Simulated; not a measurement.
# ZrMoC2 under changes of volume

One of the cells (11.655 Å³/atom); the others are scaled copies at fixed shape and fractional positions:

```
Mo Zr C
1.0
     1.60072    0.92418    5.25235
    -1.60072    0.92418    5.25235
     0.00000   -1.84835    5.25235
Mo Zr C
1 1 2
Direct
  0.00000 0.00000 0.00000
  0.50000 0.50000 0.50000
  0.74436 0.74436 0.74436
  0.25564 0.25564 0.25564
```

The cell comes from a database or a generator and needn't be the stable form of this composition.

| Quantity | Value |
| --- | --- |
| Program | unnamed code |
| Functional | LDA |
| Potentials or basis | built-in PAW |
| Cutoff | 420 eV (not typed: the program's choice for these potentials) |
| k mesh | 10 × 10 × 10 |
| Occupations | fermi-dirac, width 0.05 eV |
| Spin | no spin polarisation |

```tsv
volume (Å³/atom)	energy over the lowest point (meV/atom)	pressure (GPa)	largest force (eV/Å)
10.956	0.00	3.2	0.107
11.189	0.15	-3.3	0.091
11.422	9.28	-9.1	0.076
11.655	26.45	-14.4	0.063
11.888	50.85	-19.1	0.052
12.121	81.71	-23.3	0.041
12.354	?	?	?
```

Task: What does the run at 12.354 Å³/atom give?

Result: Energy over the lowest point 118.35 meV/atom; pressure -27.0 GPa; largest force 0.031 eV/Å.

Worked out: A Birch-Murnaghan fit of order 3 (a polynomial in V^(-2/3)) to the other rows has its minimum at 11.07 Å³/atom with B0 = V·E''(V) = 310 GPa and B' = 4.2 at fixed shape and positions, which overstates the stiffness. It gives 118.38 meV/atom at 12.354 Å³/atom, against the run's 118.35, and -dE/dV = -27.1 GPa, against -27.0.

Energies are extrapolated to zero smearing.

Caveats: the PAW data sets come from PBE, with cores solved anew for the run's functional, which leaves a small shift of forces and pressure.

Run times: 7 timed runs behind this (LDA single point; inputs of 4 atoms) took 2.4 to 3.5 s of wall time each (median 2.4 s), on 2 threads of Arm Neoverse V2. Launch command: `dft run input.yaml --threads 2 --pin off --max-ram 5632MiB --backend cpu --events-out ev --progress --plain --runs-dir out`. The hosts were shared, so the times are rough. The program was a development build.
